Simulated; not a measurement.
**CdAg: stress in a strained cell**

CdAg is deformed so: zz strain of -2 %. What stress and forces result, by LAPW, PAW and all-electron datasets made for the crystal?

Method: DFT PBEsol, scalar-relativistic.

### Step 1. Starting point

It takes space group Pm-3m (No. 221, cubic). Conventional cell: a = 3.330 Å, b = 3.330 Å, c = 3.330 Å, α = 90.00°, β = 90.00°, γ = 90.00°. Cd (site symmetry m-3m) is surrounded by 8 Ag at 2.88 Å. Around Ag (site symmetry m-3m) lie 8 Cd at 2.88 Å.

Structure file:

```
CELL_PARAMETERS angstrom
3.33000 0.00000 0.00000
0.00000 3.33000 0.00000
0.00000 0.00000 3.33000
ATOMIC_POSITIONS crystal
Cd 0.50000 0.50000 0.50000
Ag 0.00000 0.00000 0.00000
```

Atoms are numbered in the order of the input: Cd1, Ag2.

### Step 2. The deformed structure

Space group Pm-3m before, P4/mmm after.

### Step 3. LAPW, all electrons

input.yaml

```yaml
crystal:
  lattice:
    - [3.33, 0.0, 0.0]
    - [0.0, 3.33, 0.0]
    - [0.0, 0.0, 3.2634]
  atoms:
    - { symbol: Cd, position: [0.5, 0.5, 0.5] }
    - { symbol: Ag, position: [0.0, 0.0, 0.0] }
kpoints:
  mp_grid: { grid: [12, 12, 12] }
  band_path:
    path:
      - [0.0, 0.0, 0.0]
      - [0.0, 0.5, 0.0]
      - [0.5, 0.5, 0.0]
      - [0.0, 0.0, 0.0]
      - [0.0, 0.0, 0.5]
      - [0.0, 0.5, 0.5]
      - [0.5, 0.5, 0.5]
      - [0.0, 0.0, 0.5]
      - [0.0, 0.5, 0.0]
    npoints: 5
scf:
  occupations: { method: fermi_dirac, width: 0.05 }
hamiltonian:
  xc: pbesol
  pseudopotentials: { kind: all_electron, lapw: { basis_error: 0.00025 } }
output:
  forces: true
  stress: true
  eigenvalues: true
```

Launch:

```bash
$ dft run input.yaml --threads 1 --pin off --max-ram 3072MiB --backend cpu --events-out ev --progress --plain --runs-dir out
```

Output:

```text
LAPW: plane waves up to 8.609 Å⁻¹, error target 2.5e-4 eV per atom; small_component_spin mean_spin; Ag in spheres of 1.432 Å, 29 of its electrons in bands, Dirac shells []; Cd in spheres of 1.433 Å, 20 of its electrons in bands, Dirac shells []
Engine: dft
Pseudopotentials: kind: all_electron
Pseudopotential: Cd, LAPW, valence charge 20, Koelling and Harmon's equation, gaussian nucleus
Pseudopotential: Ag, LAPW, valence charge 29, Koelling and Harmon's equation, gaussian nucleus
Functional definition: PBEsol
  exchange = pbesol_x
  correlation = pbesol_c
Crystal: 2 atoms, lattice volume = 36.188 Å³
Basis set: ecut = 282.36778240954044 eV, 389 PW (Γ), exchange–correlation at level 2
Bands: 30, of which v1, the nominal top of the filled ones, is band 25 counted from 1 (24 counted from 0)
Symmetry: 16 space group operations
Space group: P4/mmm (ITA 123), of the structure as read, at distance tolerance 3.3e-5 Å
k-points: 196 of 1728
Non-local potential: Cd, projectors of the file, none
Non-local potential: Ag, projectors of the file, none
Initial density: superposition of atomic densities (chi_scale 0.1, normalization cell, long waves kept (reshape's long-wave potential 0.00 eV rms))
Initial wavefunctions: plane waves of lowest kinetic energy (no species holds an atomic orbital)
Functional: x = pbesol(κ = 0.804, μ = 0.12345679012345678), c = pbesol(β = 0.046)
iter 1 solved again at ethr=2.29e-4 eV; its pass at ethr=1.00e-1 eV (dr2=1.12e-1 eV) is discarded
SCF iter   1: F=—  HF=-296753.626635 eV  |F-HF|=—  |Δ(HF+E_count)|=         —  Δρ=2.12e-2  dr2=1.13e-1  ethr=2.29e-4  ⟨swp⟩=3.0  Hψ=39363  notcnv=0
preconditioner: auto → Kerker (q_TF=auto, 2.870 Å⁻¹)  [metal: Δε(μ)=0.006 eV  Ē_g=13.514 eV  σ=0.050 eV  W_gap=0.03  n_scr=18 (ndim 8)  ℏωp=29.6 eV  f_vac=0.000  D(μ)=0.74/eV (n_scr^D=6)]
SCF iter   2: F=—  HF=-296753.336585 eV  |F-HF|=—  |Δ(HF+E_count)|=   2.90e-1  Δρ=9.40e-3  dr2=5.23e-2  ethr=2.29e-4  ⟨swp⟩=2.2  Hψ=17872  notcnv=0
SCF iter   3: F=—  HF=-296753.242213 eV  |F-HF|=—  |Δ(HF+E_count)|=   9.44e-2  Δρ=7.90e-3  dr2=2.36e-2  ethr=1.07e-4  ⟨swp⟩=2.0  Hψ=16774  notcnv=0
SCF iter   4: F=—  HF=-296753.237193 eV  |F-HF|=—  |Δ(HF+E_count)|=         —  Δρ=4.40e-3  dr2=1.01e-2  ethr=4.81e-5  ⟨swp⟩=2.0  Hψ=16699  notcnv=0
the basis was enlarged: its passes take 71.8 KiB over the memory plan, 1 of 1 planned eigensolver slots
SCF iter   5: F=—  HF=-296753.234791 eV  |F-HF|=—  |Δ(HF+E_count)|=   2.40e-3  Δρ=2.29e-3  dr2=2.88e-3  ethr=2.05e-5  ⟨swp⟩=2.0  Hψ=16210  notcnv=0
iter 6 solved again at ethr=4.24e-7 eV; its pass at ethr=5.88e-6 eV (dr2=2.08e-4 eV) is discarded
SCF iter   6: F=—  HF=-296753.234962 eV  |F-HF|=—  |Δ(HF+E_count)|=   1.71e-4  Δρ=5.94e-4  dr2=2.08e-4  ethr=4.24e-7  ⟨swp⟩=2.0  Hψ=28622  notcnv=0
SCF iter   7: F=—  HF=-296753.234934 eV  |F-HF|=—  |Δ(HF+E_count)|=   2.75e-5  Δρ=2.39e-4  dr2=2.89e-5  ethr=4.24e-7  ⟨swp⟩=2.0  Hψ=16749  notcnv=0
SCF iter   8: F=—  HF=-296753.234931 eV  |F-HF|=—  |Δ(HF+E_count)|=   2.96e-6  Δρ=5.98e-5  dr2=2.28e-6  ethr=5.89e-8  ⟨swp⟩=2.0  Hψ=16749  notcnv=0
SCF iter   9: F=—  HF=-296753.234931 eV  |F-HF|=—  |Δ(HF+E_count)|=   7.12e-8  Δρ=2.29e-5  dr2=2.32e-7  ethr=4.65e-9  ⟨swp⟩=2.0  Hψ=16749  notcnv=0
SCF iter  10: F=-296753.234931 eV  HF=-296753.234931 eV  |F-HF|=5.44e-8  |Δ(HF+E_count)|=   2.58e-8  Δρ=8.39e-6  dr2=3.31e-8  ethr=4.73e-10  ⟨swp⟩=2.0  Hψ=16749  notcnv=0
SCF 1 converged in 10 iterations: F = -296753.234931 eV  dr2 = 3.31e-8
NSCF: frozen V_eff on 41 k-points
SCF converged after 10 iterations
Free energy (F): -296753.234931 eV
Harris-Foulkes:  -296753.234931 eV  (|F-HF|=5.44e-8)
Internal energy: -296753.229535 eV  (E = F + TS)
E sigma→0 (E₀):  -296753.232233 eV
Entropy (-TS):   -0.005396 eV (-2.698 meV/atom)
Fermi energy:    18.395436 eV
--- Per-component energies (eV) ---
  E_band       = -3913.511897
  E_kinetic    = 310554.581177
  E_xc         = -8136.065874
  E_electrostatic = -599171.744837  (all electrons and nuclei)
  E_smearing   = -0.005396  (= −TS)
  E_closure    = 0.000000  (closes the sum)
  E_atoms      = -296748.580085  (free atoms, spherical and without spin; not in F)
  Σ components = -296753.234931   (vs F -296753.234931, Δ=0.00e0)
  Basis errors (estimates in eV, not in F): energy 6.6e-5 per atom: plane waves 5.4e-5 (2.8e-5 summed), levels above the bands 5.1e-42, relativity 3.1e-9, radial functions 1.1e-5, core shells 2.0e-7; eigenvalues (radial functions only) 5.9e-7; not estimated: angular momenta, meshes, grids; target (lapw.basis_error) 2.5e-4; muffin-tin radii Ag 1.432 Å, Cd 1.433 Å
--- Forces (eV/Å), atoms counted from 1 ---
  atom   1  Cd     0.00000000    -0.00000000     0.00000000
  atom   2  Ag    -0.00000000     0.00000000     0.00000000
  max |Σ_I F_I| component: 1.97e-31 eV/Å
--- Stress (GPa, compression-positive) ---
       -0.003804       0.000000       0.000000
        0.000000      -0.003804       0.000000
        0.000000       0.000000       0.525270
  P = ⅓ Tr σ = 0.1726 GPa (1.726 kbar)
--- Band table (eV; the first three rows and the last of 196) ---
  k-point 0: bands = ["-337.4312", "-337.4290", "-337.4290", "-337.4222", "-337.4206", "-84.3380", "-73.9891", "-45.4169", "-45.4169", "-45.4157", "-37.4817", "-37.4817", "-37.4744", "8.9734", "8.9944", "9.4463", "9.7143", "9.7525", "9.7525", "13.1777", "13.2325", "14.1166", "14.1345", "14.1345", "23.2560", "23.2560", "23.8258", "28.2108", "29.2094", "29.6287"]
  k-point 1: bands = ["-337.4312", "-337.4290", "-337.4290", "-337.4222", "-337.4206", "-84.3380", "-73.9891", "-45.4168", "-45.4168", "-45.4164", "-37.4816", "-37.4816", "-37.4758", "9.0111", "9.0152", "9.5582", "9.7240", "9.7412", "9.7412", "13.2070", "13.2153", "14.0768", "14.0768", "14.1034", "22.9526", "23.4592", "23.4592", "28.3878", "29.2295", "30.4694"]
  k-point 2: bands = ["-337.4312", "-337.4290", "-337.4290", "-337.4222", "-337.4206", "-84.3379", "-73.9889", "-45.4183", "-45.4166", "-45.4166", "-37.4814", "-37.4814", "-37.4794", "9.0576", "9.1222", "9.7104", "9.7104", "9.7507", "9.8986", "13.1676", "13.2898", "13.9260", "13.9260", "14.0671", "21.2394", "24.0448", "24.0448", "28.4995", "29.2917", "32.5232"]
  k-point 195: bands = ["-337.4312", "-337.4290", "-337.4290", "-337.4222", "-337.4206", "-84.3369", "-73.9871", "-45.4251", "-45.4234", "-45.4234", "-37.4942", "-37.4942", "-37.4918", "9.2226", "9.2226", "9.2487", "10.1544", "10.1891", "12.5694", "12.5694", "12.5962", "14.3772", "14.4326", "20.9071", "22.5637", "22.6522", "22.6522", "22.6749", "22.8502", "22.8521"]
```

It took 75 s on 1 thread of Intel Xeon Platinum 8488C (Sapphire Rapids), shared host; peak memory 0.94 GiB.

Result: pressure 0.17 GPa; no gap.

### Step 4. Frozen-core PAW

input.yaml

```yaml
crystal:
  lattice:
    - [3.33, 0.0, 0.0]
    - [0.0, 3.33, 0.0]
    - [0.0, 0.0, 3.2634]
  atoms:
    - { symbol: Cd, position: [0.5, 0.5, 0.5] }
    - { symbol: Ag, position: [0.0, 0.0, 0.0] }
kpoints:
  mp_grid: { grid: [12, 12, 12] }
scf:
  occupations: { method: fermi_dirac, width: 0.05 }
hamiltonian:
  xc: pbesol
  pseudopotentials: { kind: paw }
output:
  forces: true
  stress: true
  eigenvalues: true
  efg: { contact_densities: true }
  write_density: true
  write_potential: true
  elf: true
  volumetric_format: npy
```

Launch:

```bash
$ dft run input.yaml --threads 1 --pin off --max-ram 3072MiB --backend cpu --events-out ev --progress --plain --runs-dir out
```

Output:

```text
Ag, Cd: output.efg is read without spin–orbit coupling, which moves field gradients at and beside such atoms by some per cent and up to a factor of two; PAW files take it under magnetization.noncollinear and magnetization.spin_orbit
[... 1 set-up line as earlier in the session ...]
Pseudopotentials: kind: paw
Pseudopotential: Cd, paw, valence charge 20, recommended cutoff 420 eV (normal)
Pseudopotential: Ag, paw, valence charge 19, recommended cutoff 420 eV (normal)
[... 3 set-up lines as earlier in the session ...]
Crystal: 2 atoms, lattice volume = 36.188 Å³
Basis set: ecut = 420 eV, 723 PW (Γ), exchange–correlation on 48×48×48 points (8 copies of the dense FFT grid, shifted against one another)
Bands: 24, of which v1, the nominal top of the filled ones, is band 20 counted from 1 (19 counted from 0)
[... 2 set-up lines as earlier in the session ...]
k-points: 196 of 1728
Non-local potential: Cd, projectors of the file, l = 0: 3, l = 1: 2, l = 2: 2, l = 3: 1
Non-local potential: Ag, projectors of the file, l = 0: 3, l = 1: 2, l = 2: 2, l = 3: 1
PAW form: soft (Blöchl's): semilocal exchange-correlation on the pseudo side does not see the compensation charge
PAW frozen core: Cd, regenerated for the run's functional, and the local potential with it (the file was generated under x = pbe(κ = 0.804, μ = 0.2195149727645171), c = pbe(β = 0.06672455060314922))
PAW frozen core: Ag, regenerated for the run's functional, and the local potential with it (the file was generated under x = pbe(κ = 0.804, μ = 0.2195149727645171), c = pbe(β = 0.06672455060314922))
PAW one-centre angular grid: Cd, 590 points (default); XC on 64 Gauss nodes
PAW one-centre angular grid: Ag, 590 points (default); XC on 64 Gauss nodes
Initial density: superposition of atomic densities (neutral atoms: chi_scale 0, normalization atom), corrected by the library's trained network
Initial wavefunctions: pseudopotential atomic-orbital guess
[... 1 set-up line as earlier in the session ...]
SCF iter   1: F=—  HF=-15706.470464 eV  |F-HF|=—  |Δ(HF+E_count)|=         —  Δρ=7.07e-3  dr2=1.41e-2  ethr=1.77e-3  ⟨swp⟩=5.8  Hψ=18297  notcnv=0
preconditioner: auto → Kerker (q_TF=auto, 2.763 Å⁻¹)  [metal: Δε(μ)=0.010 eV  Ē_g=13.005 eV  σ=0.050 eV  W_gap=0.05  n_scr=18 (ndim 8)  ℏωp=29.6 eV  f_vac=0.000  D(μ)=0.69/eV (n_scr^D=0)]
SCF iter   2: F=—  HF=-15706.466823 eV  |F-HF|=—  |Δ(HF+E_count)|=   3.64e-3  Δρ=2.05e-3  dr2=1.01e-3  ethr=3.62e-5  ⟨swp⟩=2.9  Hψ=9937  notcnv=0  defer=32
SCF iter   3: F=—  HF=-15706.466575 eV  |F-HF|=—  |Δ(HF+E_count)|=   2.48e-4  Δρ=7.29e-4  dr2=7.38e-5  ethr=2.59e-6  ⟨swp⟩=2.4  Hψ=6824  notcnv=0  defer=32
SCF iter   4: F=—  HF=-15706.466596 eV  |F-HF|=—  |Δ(HF+E_count)|=   2.14e-5  Δρ=1.11e-4  dr2=3.58e-6  ethr=1.89e-7  ⟨swp⟩=2.9  Hψ=8796  notcnv=0  defer=32
SCF iter   5: F=—  HF=-15706.466596 eV  |F-HF|=—  |Δ(HF+E_count)|=   2.63e-7  Δρ=3.54e-5  dr2=3.06e-7  ethr=9.19e-9  ⟨swp⟩=2.7  Hψ=7888  notcnv=0  defer=32
SCF iter   6: F=-15706.466596 eV  HF=-15706.466596 eV  |F-HF|=1.35e-8  |Δ(HF+E_count)|=   2.74e-8  Δρ=9.16e-6  dr2=2.82e-8  ethr=2.56e-10  ⟨swp⟩=7.5  Hψ=24363  notcnv=0
SCF 1 converged in 6 iterations: F = -15706.466596 eV  dr2 = 2.82e-8
SCF converged after 6 iterations
Free energy (F): -15706.466596 eV
Harris-Foulkes:  -15706.466596 eV  (|F-HF|=1.35e-8)
Internal energy: -15706.461201 eV  (E = F + TS)
E sigma→0 (E₀):  -15706.463899 eV
Entropy (-TS):   -0.005395 eV (-2.698 meV/atom)
Fermi energy:    17.040457 eV
--- Per-component energies (eV) ---
  E_band       = -592.128319
  E_kinetic    = 1032.413543
  E_local      = -4910.067940  (includes V_loc(G=0)·N_el)
  E_nonlocal   = 117.513595
  E_hartree    = 2286.446078
  E_xc         = -360.156592
  E_vxc        = -456.779327  (∫ρ·V_xc dr)
  E_paw        = -7846.744239  (= ΣΔE_a)
  E_vpaw       = -948.110036  (= ΣTr[D̂ρ^β])
  E_aug_tail   = 0.000299  (compensation charges beyond the density's cutoff)
  E_ewald      = -6026.530644
  E_core_change = 0.664699  (= ΣΔE_core)
  E_smearing   = -0.005395  (= −TS)
  E_closure    = 0.000000  (closes the sum)
  Σ components = -15706.466596   (vs F -15706.466596, Δ=0.00e0)
--- Forces (eV/Å), atoms counted from 1 ---
  atom   1  Cd     0.00000000     0.00000000     0.00000000
  atom   2  Ag     0.00000000     0.00000000     0.00000000
  max |Σ_I F_I| component: 1.01e-28 eV/Å
--- Stress (GPa, compression-positive) ---
        0.016351       0.000000       0.000000
        0.000000       0.016351       0.000000
        0.000000       0.000000       0.545915
  P = ⅓ Tr σ = 0.1929 GPa (1.929 kbar)
--- PAW observables at the nuclei: V_zz in 10²¹ V/m², potentials from the cell's mean, atoms counted from 1 ---
  atom   1  Cd V_zz =    -0.290847   η = 0.0000   by run symmetry: allowed
            electrostatic potential = -7713.086190 V   contact ρ = 1034401.891234 e/Å³
  atom   2  Ag V_zz =    -0.528441   η = 0.0000   by run symmetry: allowed
            electrostatic potential = -7482.125616 V   contact ρ = 947001.779388 e/Å³
--- Band table (eV; the first three rows and the last of 196) ---
  k-point 0: bands = ["-85.6962", "-75.3463", "-46.7740", "-46.7740", "-46.7729", "-38.8407", "-38.8407", "-38.8331", "7.6188", "7.6398", "8.0900", "8.3597", "8.3979", "8.3979", "11.8235", "11.8780", "12.7619", "12.7800", "12.7800", "21.9039", "21.9039", "22.4740", "26.8529", "27.8526"]
  k-point 1: bands = ["-85.6962", "-75.3463", "-46.7740", "-46.7740", "-46.7736", "-38.8406", "-38.8406", "-38.8344", "7.6566", "7.6606", "8.2019", "8.3694", "8.3866", "8.3866", "11.8528", "11.8609", "12.7223", "12.7223", "12.7487", "21.5998", "22.1071", "22.1071", "27.0304", "27.8729"]
  k-point 2: bands = ["-85.6961", "-75.3461", "-46.7755", "-46.7738", "-46.7738", "-38.8404", "-38.8404", "-38.8380", "7.7032", "7.7677", "8.3559", "8.3559", "8.3963", "8.5424", "11.8133", "11.9356", "12.5717", "12.5717", "12.7125", "19.8855", "22.6923", "22.6923", "27.1427", "27.9355"]
  k-point 195: bands = ["-85.6951", "-75.3443", "-46.7823", "-46.7806", "-46.7806", "-38.8532", "-38.8532", "-38.8504", "7.8680", "7.8680", "7.8941", "8.8002", "8.8348", "11.2151", "11.2151", "11.2418", "13.0228", "13.0784", "19.5517", "21.2105", "21.2989", "21.2989", "21.3194", "21.4959"]
```

Run time: 8.6 s. Hardware: 1 thread of Intel Xeon Platinum 8488C (Sapphire Rapids), shared host; peak memory 0.51 GiB.

Read from it: pressure 0.19 GPa; no gap; Vzz Cd1 -0.29 (η = 0.00), Ag2 -0.53 (η = 0.00) (10²¹ V/m²).

Density in a lattice plane of the grid's cell (edges 3.33 and 3.26 Å, at 0.000 of the third edge), which holds Ag.

Ten even steps from '0' (0.13 e/Å³) to '9' (21.11 e/Å³):
```
886421000000000000012468
665321000000000000012356
433210000000000000001233
221100000000000000000112
000000000000000000000000
000000000000000000000000
000000000000000000000000
000000000000000000000000
000000000000000000000000
000000000000000000000000
000000000000000000000000
000000000000000000000000
000000000000000000000000
000000000000000000000000
000000000000000000000000
221100000000000000000112
433210000000000000001233
665321000000000000012356
886421000000000000012468
997531000000000000013579
```
Columns run along the first of these edges and rows up along the second, over one cell in 24 and 20 even steps from the bottom left corner. Atoms in the plane (fractional): Ag at (0.00, 0.00).

ELF in the same plane.

Ten even steps from '0' (0.18) to '9' (0.87):
```
987654210000000001245678
876653210000000001235667
665432100000000000123456
544321000000000000012344
332210000000000000001223
111000000000000000000011
000000000000000000000000
000000000000000000000000
000000000000000000000000
000000000000000000000000
000000000000000000000000
000000000000000000000000
000000000000000000000000
111000000000000000000011
332210000000000000001223
544321000000000000012344
665432100000000000123456
876653210000000001235667
987654210000000001245678
998754310000000001345789
```
Columns run along the first of these edges and rows up along the second, over one cell in 24 and 20 even steps from the bottom left corner. Atoms in the plane (fractional): Ag at (0.00, 0.00).

Both are smooth fields of the valence electrons: close to the nuclei they are not physical.

(Part 1 of 2 ends here.)
